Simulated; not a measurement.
# PdAu3: bonding charge in real space, part 2 of 2

Aim: see in PdAu3 how the density differs from that of free atoms, which states sit where, how the density follows a moved atom, how compression changes the bonding charge and how the functional moves the density. The geometry is as listed and is not relaxed.

DFT PBE, scalar-relativistic, plane waves, PAW.

## 6. The cell at 85 % of its volume

Fractional coordinates and the k mesh are kept.

Contents of input.yaml:

```yaml
crystal:
  lattice:
    - [3.8564072285, 0.0, 0.0]
    - [0.0, 3.8564072285, 0.0]
    - [0.0, 0.0, 3.8564072285]
  atoms:
    - { symbol: Pd, position: [0.0, 0.0, 0.0] }
    - { symbol: Au, position: [0.0, 0.5, 0.5] }
    - { symbol: Au, position: [0.5, 0.0, 0.5] }
    - { symbol: Au, position: [0.5, 0.5, 0.0] }
basis:
  ecutwfc: 420
  fft_grid_basis: typed
kpoints:
  mp_grid: { grid: [8, 8, 8] }
hamiltonian:
  xc: pbe
  pseudopotentials: { kind: paw }
scf:
  occupations: { method: gaussian, width: 0.05 }
output:
  forces: true
  stress: true
  eigenvalues: true
  bader: true
  write_density: true
  volumetric_format: npy
  elf: true
```

The run is started by

```sh
$ dft run input.yaml --threads 1 --pin off --max-ram 2560MiB --backend cpu --events-out ev --progress --plain --runs-dir out
```

The program printed, shortened:

```text
Warning: RAYON_NUM_THREADS=1 ignored (pool sized by the plan → 1); use --threads N
[...]
Pseudopotentials: kind: paw
Pseudopotential: Pd, paw, valence charge 18, recommended cutoff 420 eV (normal), Pd.paw
Pseudopotential: Au, paw, valence charge 19, recommended cutoff 420 eV (normal), Au.paw
Functional definition: PBE
[...]
Crystal: 4 atoms, lattice volume = 57.352 Å³
Basis set: ecut = 420 eV, 1141 PW (Γ), exchange–correlation on 54×54×54 points (8 copies of the dense FFT grid, shifted against one another)
Bands: 45, of which v1, the nominal top of the filled ones, is band 38 counted from 1 (37 counted from 0)
Symmetry: 48 space group operations
Space group: Pm-3m (ITA 221), of the structure as read, at distance tolerance 3.9e-5 Å
k-points: 35 of 512
[...]
SCF iter   1: F=—  HF=-46419.769710 eV  |F-HF|=—  |Δ(HF+E_count)|=         —  Δρ=3.03e-3  dr2=4.74e-3  ethr=1.77e-3  ⟨swp⟩=6.4  Hψ=5724  notcnv=0  defer=5
[...]
SCF converged after 6 iterations
Free energy (F): -46419.771875 eV
[...]
E sigma→0 (E₀):  -46419.769261 eV
Entropy (-TS):   -0.005228 eV (-1.307 meV/atom)
Fermi energy:    24.217679 eV
[...]
--- Forces (eV/Å), atoms counted from 1 ---
  atom   1  Pd     0.00000000     0.00000000     0.00000000
  atom   2  Au     0.00000000    -0.00000000    -0.00000000
  atom   3  Au    -0.00000000    -0.00000000    -0.00000000
  atom   4  Au    -0.00000000     0.00000000     0.00000000
[...]
--- Stress (GPa, compression-positive) ---
       46.044934      -0.000000       0.000000
       -0.000000      46.044934       0.000000
        0.000000       0.000000      46.044934
  P = ⅓ Tr σ = 46.0449 GPa (460.449 kbar)
--- Band table (eV; the first three rows and the last of 35) ---
[...]
--- Bader charges: 4 sites ---
  site symbol  charge [e]  shift [e]
     0     Pd      0.0618     0.0011
     1     Au     -0.0206     0.0004
     2     Au     -0.0206     0.0004
     3     Au     -0.0206     0.0004
  estimated error of the sums over rays = 4.0e-4 e
```

Run time: 34 s. Hardware: 1 thread of Arm Neoverse N1, shared host; peak memory 0.36 GiB.

Deformation density at this volume.

Deformation density in a lattice plane of the grid's cell (edges 3.86 and 3.86 Å, at 0.000 of the third edge), which holds Pd and Au.

Ten even steps from '0' (-149.76 × 10⁻³ e/Å³) to '9' (123.84 × 10⁻³ e/Å³):
```
863112456666666665421136
530013566666666666531003
210124666666666666642101
222346666665556666664322
444566766554445566766544
556666665433333456666665
666666653223432235666666
666666532234543223566666
666665433355555333456666
666665433465456433456666
666665433355555333456666
666666532234543223566666
666666653223432235666666
556666665433333456666665
444566766554445566766544
222346666665556666664322
210124666666666666642101
530013566666666666531003
863112456666666665421136
986422456666666665422468
```
Columns run along the first of these edges and rows up along the second, over one cell in 24 and 20 even steps from the bottom left corner. Atoms in the plane (fractional): Pd at (0.00, 0.00), Au at (0.50, 0.50).

> What does the deformation density say about the bonding?

Au–Pd (2.73 Å): Δρ is +0.05 e/Å³ at the midpoint.
Au–Au (2.73 Å): Δρ is +0.04 e/Å³ at the midpoint.
The rearranged charge, half the integral of |Δρ|, is about 0.28 e an atom.
Bader charges: Pd +0.06 and Au −0.02 e.

> Does the calculation give a gap?

It is a metal at this level of theory.

## 7. The same cell with PBEsol

Contents of input.yaml:

```yaml
crystal:
  lattice:
    - [4.07108259, 0.0, 0.0]
    - [0.0, 4.07108259, 0.0]
    - [0.0, 0.0, 4.07108259]
  atoms:
    - { symbol: Pd, position: [0.0, 0.0, 0.0] }
    - { symbol: Au, position: [0.0, 0.5, 0.5] }
    - { symbol: Au, position: [0.5, 0.0, 0.5] }
    - { symbol: Au, position: [0.5, 0.5, 0.0] }
basis:
  ecutwfc: 420
  fft_grid_basis: typed
kpoints:
  mp_grid: { grid: [8, 8, 8] }
hamiltonian:
  xc: pbesol
  pseudopotentials: { kind: paw }
scf:
  occupations: { method: gaussian, width: 0.05 }
output:
  forces: true
  stress: true
  eigenvalues: true
  bader: true
  write_density: true
  volumetric_format: npy
```

The run is started by

```sh
$ dft run input.yaml --threads 1 --pin off --max-ram 2560MiB --backend cpu --events-out ev --progress --plain --runs-dir out
```

The program printed, shortened:

```text
Warning: RAYON_NUM_THREADS=1 ignored (pool sized by the plan → 1); use --threads N
[...]
[... 3 set-up lines as earlier in the session ...]
Functional definition: PBEsol
[...]
Crystal: 4 atoms, lattice volume = 67.473 Å³
Basis set: ecut = 420 eV, 1357 PW (Γ), exchange–correlation on 60×60×60 points (8 copies of the dense FFT grid, shifted against one another)
Bands: 45, of which v1, the nominal top of the filled ones, is band 38 counted from 1 (37 counted from 0)
[... 2 set-up lines as earlier in the session ...]
k-points: 35 of 512
[...]
SCF iter   1: F=—  HF=-45928.218286 eV  |F-HF|=—  |Δ(HF+E_count)|=         —  Δρ=7.23e-3  dr2=3.12e-2  ethr=1.77e-3  ⟨swp⟩=6.5  Hψ=5619  notcnv=0  defer=10
[...]
SCF converged after 6 iterations
Free energy (F): -45928.211690 eV
[...]
E sigma→0 (E₀):  -45928.210482 eV
Entropy (-TS):   -0.002417 eV (-0.604 meV/atom)
Fermi energy:    19.300334 eV
[...]
--- Forces (eV/Å), atoms counted from 1 ---
  atom   1  Pd    -0.00000000     0.00000000     0.00000000
  atom   2  Au     0.00000000     0.00000000    -0.00000000
  atom   3  Au     0.00000000    -0.00000000    -0.00000000
  atom   4  Au     0.00000000     0.00000000    -0.00000000
[...]
--- Stress (GPa, compression-positive) ---
       -5.264231       0.000000       0.000000
       -0.000000      -5.264231       0.000000
        0.000000       0.000000      -5.264231
  P = ⅓ Tr σ = -5.2642 GPa (-52.642 kbar)
--- Band table (eV; the first three rows and the last of 35) ---
[...]
--- Bader charges: 4 sites ---
  site symbol  charge [e]  shift [e]
     0     Pd      0.0797     0.0000
     1     Au     -0.0266     0.0000
     2     Au     -0.0266     0.0000
     3     Au     -0.0266     0.0000
  estimated error of the sums over rays = 3.3e-4 e
```

Run time: 26 s. Hardware: 1 thread of Arm Neoverse N1, shared host; peak memory 0.36 GiB.

## 8. Summary of results

This closing draws on all 2 parts.

| quantity | value |
| --- | --- |
| gap on the mesh | none (metal) |
| pressure | 3.5 GPa |
| Bader charges | Pd +0.08, Au -0.03 e |
| the states at the Fermi level | Au 5d (35 %), Au 6s (35 %) and Pd 4d (30 %) |
| stiffness against the shift of Au4 | 7.5 eV/Å² |
| at 85 % volume | 46.0 GPa, gap none (metal), Bader Pd +0.06, Au -0.02 e |
| with PBEsol | gap none (metal), -5.3 GPa, 26 s against 28 s |

What this shows: Au–Pd (2.88 Å): Δρ is +0.04 e/Å³ at the midpoint. Au–Au (2.88 Å): Δρ is +0.04 e/Å³ at the midpoint. Au–Pd goes from 2.88 to 2.73 Å with the volume, and the deformation density at its midpoint from +0.04 to +0.05 e/Å³. The runs treat Au without spin-orbit coupling.
